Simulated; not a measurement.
**CaMg: energies, forces and stress near the listed structure**

A set of self-consistent runs on CaMg under moves of single atoms, swapped elements, distortions that keep the symmetry, to map its energy surface near the listed cell.

Method: DFT PBEsol, scalar-relativistic, plane waves, PAW.

## 1. The system as given

Symmetry: Pmmn, No. 59, orthorhombic system. The conventional cell has a = 3.693 Å, b = 5.810 Å, c = 5.989 Å, α = 90.00°, β = 90.00°, γ = 90.00°. Ca (site symmetry mm2) is surrounded by 6 Mg at 3.48 to 3.56 Å and 6 Ca at 3.62 to 3.69 Å. Around Mg (site symmetry mm2) lie 6 Ca at 3.48 to 3.56 Å and 6 Mg at 3.59 to 3.69 Å.

Coordinates:

```cif
data_structure
_symmetry_space_group_name_H-M 'Pmmn:1'
_symmetry_Int_Tables_number 59
_cell_length_a 3.6926
_cell_length_b 5.8096
_cell_length_c 5.9893
_cell_angle_alpha 90.000
_cell_angle_beta 90.000
_cell_angle_gamma 90.000
_cell_volume 128.49
loop_
_atom_site_label
_atom_site_type_symbol
_atom_site_symmetry_multiplicity
_atom_site_Wyckoff_symbol
_atom_site_fract_x
_atom_site_fract_y
_atom_site_fract_z
_atom_site_occupancy
Ca1 Ca 2 a 0.00000 0.00000 0.09322 1
Mg1 Mg 2 b 0.50000 0.00000 0.58497 1
```

The structure comes from the Materials Project (structure only).

## 2. A single atom displaced

What differs from the listed cell: atom 1 (Ca) moved by 0.38 Å.

File input.yaml:

```yaml
crystal:
  lattice:
    - [3.692641, 0.0, 0.0]
    - [0.0, 5.809565, 0.0]
    - [0.0, 0.0, 5.989297]
  atoms:
    - { symbol: Ca, position: [0.0126657317, 0.0126463857, 0.1541213027] }
    - { symbol: Ca, position: [0.5, 0.5, 0.906779] }
    - { symbol: Mg, position: [0.5, 0.0, 0.584969] }
    - { symbol: Mg, position: [0.0, 0.5, 0.415031] }
basis:
  ecutwfc: 420
kpoints:
  mp_grid: { grid: [10, 6, 6] }
hamiltonian:
  xc: pbesol
scf:
  occupations: { method: gaussian, width: 0.1 }
output:
  forces: true
  stress: true
  eigenvalues: true
```

Started as:

```bash
$ dft run input.yaml --threads 1 --pin off --max-ram 1331MiB --backend cpu --events-out ev --progress --plain --runs-dir out
```

Standard output, cut to the lines that bear on the results:

```text
Warning: RAYON_NUM_THREADS=1 ignored (pool sized by the plan → 1); use --threads N
[...]
Pseudopotentials: kind: paw
Pseudopotential: Ca, paw, valence charge 10, recommended cutoff 420 eV (normal), Ca.paw
Pseudopotential: Mg, paw, valence charge 10, recommended cutoff 420 eV (normal), Mg.paw
Functional definition: PBEsol
[...]
Crystal: 4 atoms, lattice volume = 128.486 Å³
Basis set: ecut = 420 eV, 2495 PW (Γ), exchange–correlation on 50×80×90 points (8 copies of the dense FFT grid, shifted against one another)
Bands: 24, of which v1, the nominal top of the filled ones, is band 20 counted from 1 (19 counted from 0)
Symmetry: 1 space group operations
Space group: P1 (ITA 1), of the structure as read, at distance tolerance 5.0e-5 Å
k-points: 184 of 360 (time reversal used)
[...]
SCF iter   1: F=—  HF=-7411.291822 eV  |F-HF|=—  |Δ(HF+E_count)|=         —  Δρ=2.13e-3  dr2=7.34e-3  ethr=1.77e-3  ⟨swp⟩=8.4  Hψ=51998  notcnv=0
[...]
SCF iter   7: F=-7411.289871 eV  HF=-7411.289871 eV  |F-HF|=6.13e-9  |Δ(HF+E_count)|=   1.77e-8  Δρ=2.16e-6  dr2=1.31e-8  ethr=2.50e-10  ⟨swp⟩=8.5  Hψ=20793  notcnv=0
[...]
SCF converged after 7 iterations
Free energy (F): -7411.289871 eV
[...]
E sigma→0 (E₀):  -7411.281399 eV
Entropy (-TS):   -0.016943 eV (-4.236 meV/atom)
Fermi energy:    5.115086 eV
[...]
--- Forces (eV/Å), atoms counted from 1 ---
  atom   1  Ca    -0.07756621    -0.23006604    -0.78294589
  atom   2  Ca     0.03407198     0.11272563     0.04890216
  atom   3  Mg     0.05703172    -0.00041087     0.65563273
  atom   4  Mg    -0.01353644     0.11775159     0.07843841
[...]
--- Stress (GPa, compression-positive) ---
       -0.271507      -0.003999       0.035882
       -0.003999      -0.688508      -0.056478
        0.035882      -0.056478       0.160025
  P = ⅓ Tr σ = -0.2667 GPa (-2.667 kbar)
--- Band table (eV; the first three rows and the last of 184) ---
[...]
```

It took 81 s on 1 thread of an Arm CPU, shared host; peak memory 0.69 GiB.

## 3. Substitution of an element, cell strained: Mg → Sr, first probe

What differs from the listed cell: Sr takes all sites of Mg, and lengths are scaled by 1.102 as a first guess of the size; strain xx, yy, zz, yz, xz, xy = +4.5, +4.5, +4.5, +0.0, +0.0, +0.0 %.

File input.yaml:

```yaml
crystal:
  lattice:
    - [4.254880585, 0.0, 0.0]
    - [0.0, 6.6941263247, 0.0]
    - [0.0, 0.0, 6.9012242249]
  atoms:
    - { symbol: Ca, position: [0.0, 0.0, 0.093221] }
    - { symbol: Ca, position: [0.5, 0.5, 0.906779] }
    - { symbol: Sr, position: [0.5, 0.0, 0.584969] }
    - { symbol: Sr, position: [0.0, 0.5, 0.415031] }
basis:
  ecutwfc: 420
kpoints:
  mp_grid: { grid: [4, 4, 4] }
hamiltonian:
  xc: pbesol
scf:
  occupations: { method: gaussian, width: 0.1 }
output:
  forces: true
  stress: true
  eigenvalues: true
```

Started as:

```bash
$ dft run input.yaml --threads 1 --pin off --max-ram 1331MiB --backend cpu --events-out ev --progress --plain --runs-dir out
```

Standard output, cut to the lines that bear on the results:

```text
[...]
SCF converged after 6 iterations
Free energy (F): -10571.750753 eV
[...]
E sigma→0 (E₀):  -10571.739837 eV
Entropy (-TS):   -0.021831 eV (-5.458 meV/atom)
Fermi energy:    4.857347 eV
[...]
--- Forces (eV/Å), atoms counted from 1 ---
  atom   1  Ca     0.00000000     0.00000000    -0.24845916
  atom   2  Ca     0.00000000     0.00000000     0.24845916
  atom   3  Sr     0.00000000     0.00000000     0.08055947
  atom   4  Sr     0.00000000     0.00000000    -0.08055947
[...]
--- Stress (GPa, compression-positive) ---
       -1.881778       0.000000       0.000000
        0.000000      -0.295213       0.000000
        0.000000       0.000000       0.033661
  P = ⅓ Tr σ = -0.7144 GPa (-7.144 kbar)
--- Band table (eV; the first three rows and the last of 27) ---
[...]
```

It took 11 s on 1 thread of an Arm CPU, shared host; peak memory 0.42 GiB.

## 4. Substitution of an element, cell strained: Mg → Sr

input.yaml, as its differences from that of step 3:

```diff
@@ -13,3 +13,3 @@
 kpoints:
-  mp_grid: { grid: [4, 4, 4] }
+  mp_grid: { grid: [10, 6, 6] }
 hamiltonian:
@@ -22 +22,5 @@
   eigenvalues: true
+  write_density: true
+  write_potential: true
+  elf: true
+  volumetric_format: npy
```

Started as:

```bash
$ dft run input.yaml --threads 1 --pin off --max-ram 1331MiB --backend cpu --events-out ev --progress --plain --runs-dir out
```

Standard output, cut to the lines that bear on the results:

```text
Warning: RAYON_NUM_THREADS=1 ignored (pool sized by the plan → 1); use --threads N
[...]
Pseudopotentials: kind: paw
Pseudopotential: Ca, paw, valence charge 10, recommended cutoff 420 eV (normal), Ca.paw
Pseudopotential: Sr, paw, valence charge 10, recommended cutoff 420 eV (normal), Sr.paw
Functional definition: PBEsol
[...]
Crystal: 4 atoms, lattice volume = 196.566 Å³
Basis set: ecut = 420 eV, 3851 PW (Γ), exchange–correlation on 60×90×96 points (8 copies of the dense FFT grid, shifted against one another)
Bands: 24, of which v1, the nominal top of the filled ones, is band 20 counted from 1 (19 counted from 0)
Symmetry: 8 space group operations
Space group: Pmmn (ITA 59), of the structure as read, at distance tolerance 5.8e-5 Å
k-points: 96 of 360
[...]
SCF iter   1: F=—  HF=-10571.743075 eV  |F-HF|=—  |Δ(HF+E_count)|=         —  Δρ=2.24e-3  dr2=1.91e-2  ethr=1.77e-3  ⟨swp⟩=9.7  Hψ=28183  notcnv=0
[...]
SCF iter   7: F=-10571.741429 eV  HF=-10571.741429 eV  |F-HF|=2.94e-9  |Δ(HF+E_count)|=   3.12e-8  Δρ=1.57e-6  dr2=6.59e-9  ethr=2.50e-10  ⟨swp⟩=16.2  Hψ=21791  notcnv=0
[...]
SCF converged after 7 iterations
Free energy (F): -10571.741429 eV
[...]
E sigma→0 (E₀):  -10571.729335 eV
Entropy (-TS):   -0.024188 eV (-6.047 meV/atom)
Fermi energy:    4.875136 eV
[...]
--- Forces (eV/Å), atoms counted from 1 ---
  atom   1  Ca     0.00000000     0.00000000    -0.24474176
  atom   2  Ca     0.00000000     0.00000000     0.24474176
  atom   3  Sr     0.00000000     0.00000000     0.07317147
  atom   4  Sr     0.00000000     0.00000000    -0.07317147
[...]
--- Stress (GPa, compression-positive) ---
       -1.483247       0.000000       0.000000
        0.000000      -0.534297       0.000000
        0.000000       0.000000      -0.223572
  P = ⅓ Tr σ = -0.7470 GPa (-7.470 kbar)
--- Band table (eV; the first three rows and the last of 96) ---
[...]
```

Run time: 46 s. Hardware: 1 thread of an Arm CPU, shared host; peak memory 0.61 GiB.

Density in a lattice plane of the grid's cell (edges 4.25 and 6.90 Å, at 0.000 of the third edge), which holds Ca and Sr.

Ten even steps from ' ' (0.04 e/Å³) to '@' (6.82 e/Å³):
```
                            
                            
                            
                            
                            
            ..::..          
          ::------::        
        ..----..----..      
        ..::--::--::..      
          ..::--::..        
              ..            
                            
                            
                            
                            
::..                      ..
##++::                  ::++
@@%%--                  --%%
%%**::                  ::**
--::                      ::
```
Columns run along the first of these edges and rows up along the second, over one cell in 14 and 20 even steps from the bottom left corner. Atoms in the plane (fractional): Ca at (0.00, 0.09), Sr at (0.50, 0.58).

ELF in the same plane.

Ten even steps from '0' (0.00) to '9' (0.86):
```
53101245421013
00012344432100
22232211122322
55421000001245
54211245421124
43113899983113
32027997997202
31039940499301
42038962698302
53116999996113
65212588852125
76420112110246
44432111112344
11123333333211
22101455541012
98510256520158
99940145410499
89961035301699
99950135310599
99720145410279
```
Columns run along the first of these edges and rows up along the second, over one cell in 14 and 20 even steps from the bottom left corner. Atoms in the plane (fractional): Ca at (0.00, 0.09), Sr at (0.50, 0.58).

Both are smooth fields of the valence electrons: close to the nuclei they are not physical.

Outside the cores ELF peaks at 0.62 between the atoms, 2.2 Å from Ca.

## 5. A distortion that keeps the symmetry

The change: strain xx, yy, zz, yz, xz, xy = +10.0, +3.3, -1.2, +0.0, +0.0, +0.0 %; atoms moved by 0.10 Å root mean square, at most 0.14 Å.

File input.yaml:

```yaml
crystal:
  lattice:
    - [4.062717481, 0.0, 0.0]
    - [0.0, 6.0004673059, 0.0]
    - [0.0, 0.0, 5.9149099313]
  atoms:
    - { symbol: Ca, position: [0.0, 0.0, 0.0699326838] }
    - { symbol: Ca, position: [0.5, 0.5, 0.9300673162] }
    - { symbol: Mg, position: [0.5, 0.0, 0.5810706365] }
    - { symbol: Mg, position: [0.0, 0.5, 0.4189293635] }
basis:
  ecutwfc: 420
kpoints:
  mp_grid: { grid: [12, 8, 8] }
hamiltonian:
  xc: pbesol
scf:
  occupations: { method: gaussian, width: 0.1 }
output:
  forces: true
  stress: true
  eigenvalues: true
  write_density: true
  write_potential: true
  elf: true
  volumetric_format: npy
```

Started as:

```bash
$ dft run input.yaml --threads 1 --pin off --max-ram 1331MiB --backend cpu --events-out ev --progress --plain --runs-dir out
```

Standard output:

```text
Warning: RAYON_NUM_THREADS=1 ignored (pool sized by the plan → 1); use --threads N
Engine: dft, aarch64-unknown-linux-gnu
Pseudopotentials: kind: paw
Pseudopotential: Ca, paw, valence charge 10, recommended cutoff 420 eV (normal), Ca.paw
Pseudopotential: Mg, paw, valence charge 10, recommended cutoff 420 eV (normal), Mg.paw
Functional definition: PBEsol
  exchange = pbesol_x
  correlation = pbesol_c
Crystal: 4 atoms, lattice volume = 144.195 Å³
Basis set: ecut = 420 eV, 2795 PW (Γ), exchange–correlation on 60×90×80 points (8 copies of the dense FFT grid, shifted against one another)
Bands: 24, of which v1, the nominal top of the filled ones, is band 20 counted from 1 (19 counted from 0)
Symmetry: 8 space group operations
Space group: Pmmn (ITA 59), of the structure as read, at distance tolerance 5.2e-5 Å
k-points: 175 of 768
Non-local potential: Ca, projectors of the file, l = 0: 3, l = 1: 2, l = 2: 2
Non-local potential: Mg, projectors of the file, l = 0: 3, l = 1: 2, l = 2: 1
PAW form: soft (Blöchl's): semilocal exchange-correlation on the pseudo side does not see the compensation charge
PAW frozen core: Ca, regenerated for the run's functional, and the local potential with it (the file was generated under x = pbe(κ = 0.804, μ = 0.2195149727645171), c = pbe(β = 0.06672455060314922))
PAW frozen core: Mg, regenerated for the run's functional, and the local potential with it (the file was generated under x = pbe(κ = 0.804, μ = 0.2195149727645171), c = pbe(β = 0.06672455060314922))
PAW one-centre angular grid: Ca, 110 points (default); XC on 64 Gauss nodes
PAW one-centre angular grid: Mg, 110 points (default); XC on 64 Gauss nodes
Initial density: superposition of atomic densities (neutral atoms: chi_scale 0, normalization atom), corrected by the library's trained network
Initial wavefunctions: pseudopotential atomic-orbital guess
Functional: x = pbesol(κ = 0.804, μ = 0.12345679012345678), c = pbesol(β = 0.046)
SCF iter   1: F=—  HF=-7411.263723 eV  |F-HF|=—  |Δ(HF+E_count)|=         —  Δρ=1.92e-3  dr2=5.51e-3  ethr=1.77e-3  ⟨swp⟩=8.6  Hψ=50915  notcnv=0
automatic band count: the SCF goes on with 28 bands, as 24 were too few: the levels above may hold too much charge
preconditioner: auto → Kerker (q_TF=auto, 2.203 Å⁻¹)  [metal: Δε(μ)=0.014 eV  Ē_g=3.542 eV  σ=0.100 eV  W_gap=0.08  n_scr=30 (ndim 8)  ℏωp=8.7 eV  f_vac=0.000  D(μ)=3.94/eV (n_scr^D=30)]
SCF iter   2: F=—  HF=-7411.263010 eV  |F-HF|=—  |Δ(HF+E_count)|=   7.13e-4  Δρ=9.93e-4  dr2=2.35e-3  ethr=1.38e-5  ⟨swp⟩=2.7  Hψ=9807  notcnv=0
SCF iter   3: F=—  HF=-7411.262473 eV  |F-HF|=—  |Δ(HF+E_count)|=   5.36e-4  Δρ=3.97e-4  dr2=5.31e-4  ethr=5.87e-6  ⟨swp⟩=2.2  Hψ=8066  notcnv=0
SCF iter   4: F=—  HF=-7411.262376 eV  |F-HF|=—  |Δ(HF+E_count)|=   9.74e-5  Δρ=1.54e-4  dr2=8.32e-5  ethr=1.33e-6  ⟨swp⟩=2.3  Hψ=7870  notcnv=0
SCF iter   5: F=—  HF=-7411.262339 eV  |F-HF|=—  |Δ(HF+E_count)|=   3.66e-5  Δρ=3.59e-5  dr2=5.44e-6  ethr=2.08e-7  ⟨swp⟩=2.0  Hψ=7659  notcnv=0
SCF iter   6: F=—  HF=-7411.262338 eV  |F-HF|=—  |Δ(HF+E_count)|=   1.37e-6  Δρ=8.54e-6  dr2=2.33e-7  ethr=1.36e-8  ⟨swp⟩=2.0  Hψ=5267  notcnv=0
SCF iter   7: F=-7411.262338 eV  HF=-7411.262338 eV  |F-HF|=5.10e-9  |Δ(HF+E_count)|=   4.48e-8  Δρ=1.79e-6  dr2=7.48e-9  ethr=2.50e-10  ⟨swp⟩=12.9  Hψ=32011  notcnv=0
SCF 1 converged in 7 iterations: F = -7411.262338 eV  dr2 = 7.48e-9
SCF converged after 7 iterations
Free energy (F): -7411.262338 eV
Harris-Foulkes:  -7411.262338 eV  (|F-HF|=5.10e-9)
Internal energy: -7411.242623 eV  (E = F + TS)
E sigma→0 (E₀):  -7411.252481 eV
Entropy (-TS):   -0.019715 eV (-4.929 meV/atom)
Fermi energy:    4.273514 eV
--- Per-component energies (eV) ---
  E_band       = -1100.608971
  E_kinetic    = 697.562843
  E_local      = -5187.272753  (includes V_loc(G=0)·N_el)
  E_nonlocal   = 322.635667
  E_hartree    = 1829.449493
  E_xc         = -322.585684
  E_vxc        = -406.479849  (∫ρ·V_xc dr)
  E_paw        = -2237.210211  (= ΣΔE_a)
  E_vpaw       = -185.955638  (= ΣTr[D̂ρ^β])
  E_aug_tail   = -0.000016  (compensation charges beyond the density's cutoff)
  E_ewald      = -2514.177276
  E_core_change = 0.355313  (= ΣΔE_core)
  E_smearing   = -0.019715  (= −TS)
  E_closure    = 0.000000  (closes the sum)
  Σ components = -7411.262338   (vs F -7411.262338, Δ=0.00e0)
--- Forces (eV/Å), atoms counted from 1 ---
  atom   1  Ca     0.00000000     0.00000000     0.13891111
  atom   2  Ca     0.00000000     0.00000000    -0.13891111
  atom   3  Mg     0.00000000     0.00000000    -0.09203956
  atom   4  Mg     0.00000000     0.00000000     0.09203956
  max |Σ_I F_I| component: 1.39e-17 eV/Å
--- Stress (GPa, compression-positive) ---
       -2.394954       0.000000       0.000000
        0.000000      -2.570698       0.000000
        0.000000       0.000000      -2.643773
  P = ⅓ Tr σ = -2.5365 GPa (-25.365 kbar)
--- Band table (eV; the first three rows and the last of 175) ---
  k-point 0: bands = ["-71.6330", "-71.6329", "-38.5857", "-38.5847", "-38.5725", "-38.5699", "-38.5658", "-38.5658", "-37.4145", "-37.3964", "-18.5725", "-18.4888", "-18.4765", "-18.4647", "-18.4217", "-18.4095", "-0.5471", "2.8484", "3.5357", "3.7374", "4.0584", "5.4401", "5.4537", "6.4668", "6.7129", "6.8317", "7.0950", "7.5566"]
  k-point 1: bands = ["-71.6330", "-71.6329", "-38.5857", "-38.5847", "-38.5725", "-38.5699", "-38.5658", "-38.5658", "-37.4145", "-37.3964", "-18.5725", "-18.4890", "-18.4765", "-18.4647", "-18.4217", "-18.4095", "-0.4769", "2.6160", "3.2775", "3.7289", "4.6086", "5.3804", "5.4078", "6.4727", "6.7339", "6.8057", "6.9647", "7.5543"]
  k-point 2: bands = ["-71.6330", "-71.6329", "-38.5857", "-38.5847", "-38.5725", "-38.5699", "-38.5658", "-38.5658", "-37.4144", "-37.3964", "-18.5724", "-18.4894", "-18.4767", "-18.4647", "-18.4217", "-18.4095", "-0.2712", "1.9665", "3.3857", "3.7084", "5.1179", "5.3054", "5.3412", "6.4871", "6.5681", "6.7563", "7.0445", "7.5224"]
  k-point 174: bands = ["-71.6330", "-71.6330", "-38.5860", "-38.5860", "-38.5711", "-38.5711", "-38.5657", "-38.5657", "-37.4027", "-37.4027", "-18.5500", "-18.5500", "-18.4780", "-18.4780", "-18.4300", "-18.4300", "2.7141", "2.7141", "3.6896", "3.6896", "4.1466", "4.1466", "4.2050", "4.2050", "6.6215", "6.6215", "7.2097", "7.2097"]
```

It took 62 s on 1 thread of an Arm CPU, shared host; peak memory 0.69 GiB.

Density in a lattice plane of the grid's cell (edges 4.06 and 5.91 Å, at 0.000 of the third edge), which holds Ca and Mg.

Ten even steps from '0' (0.04 e/Å³) to '9' (26.83 e/Å³):
```
0000000000000000
0000000000000000
0000000000000000
0000000000000000
0000000000000000
0000000000000000
0000000232000000
0000001696100000
0000001585100000
0000000111000000
0000000000000000
0000000000000000
0000000000000000
0000000000000000
0000000000000000
0000000000000000
1100000000000001
2210000000000012
2210000000000012
1100000000000001
```
Columns run along the first of these edges and rows up along the second, over one cell in 16 and 20 even steps from the bottom left corner. Atoms in the plane (fractional): Ca at (0.00, 0.07), Mg at (0.50, 0.58).

ELF in the same plane.

Ten even steps from '0' (0.04) to '9' (0.86):
```
9873014787410378
4310037898730013
0001368999863100
0014678777876410
2245642111246542
3455300121003554
3443003444300344
3442014323410244
3442014323410244
3443002444200344
3344300111003443
2335542000245533
0113456555654311
0000246777642000
3210024666420012
9862002555200268
9997101454101799
8999300353003999
8999301454103999
9997202575202799
```
Columns run along the first of these edges and rows up along the second, over one cell in 16 and 20 even steps from the bottom left corner. Atoms in the plane (fractional): Ca at (0.00, 0.07), Mg at (0.50, 0.58).

Both are smooth fields of the valence electrons: close to the nuclei they are not physical.

The highest ELF values outside the cores: 0.82 beside Mg, off the lines to its neighbours, 1.7 Å from Mg; 0.82 between the atoms, 1.7 Å from Mg.

## 6. Summary of results

```
step                                                case  energy (meV/atom)  pressure (GPa)  largest force (eV/Å)  gap on the mesh (eV)
   2                             a single atom displaced               +0.0            -0.3                  0.82                  0.00
   4  substitution of an element, cell strained: Mg → Sr                n/a            -0.7                  0.24                  0.00
   5                a distortion that keeps the symmetry              +7.2*            -2.5                  0.14                  0.00
```

Energies are counted from step 2, with the smearing taken to zero; a star marks another k mesh, which can shift energies by itself, so starred rows don't rank against the others. Other atoms or functionals have another zero of energy (n/a). A gap of 0.00 means none on the mesh at this level.

**Reading.** Among the distorted cells of the listed formula and level the largest force, 0.82 eV/Å, acts on Ca1 in step 2. The distorted cells of the listed formula and level show no gap on the mesh.
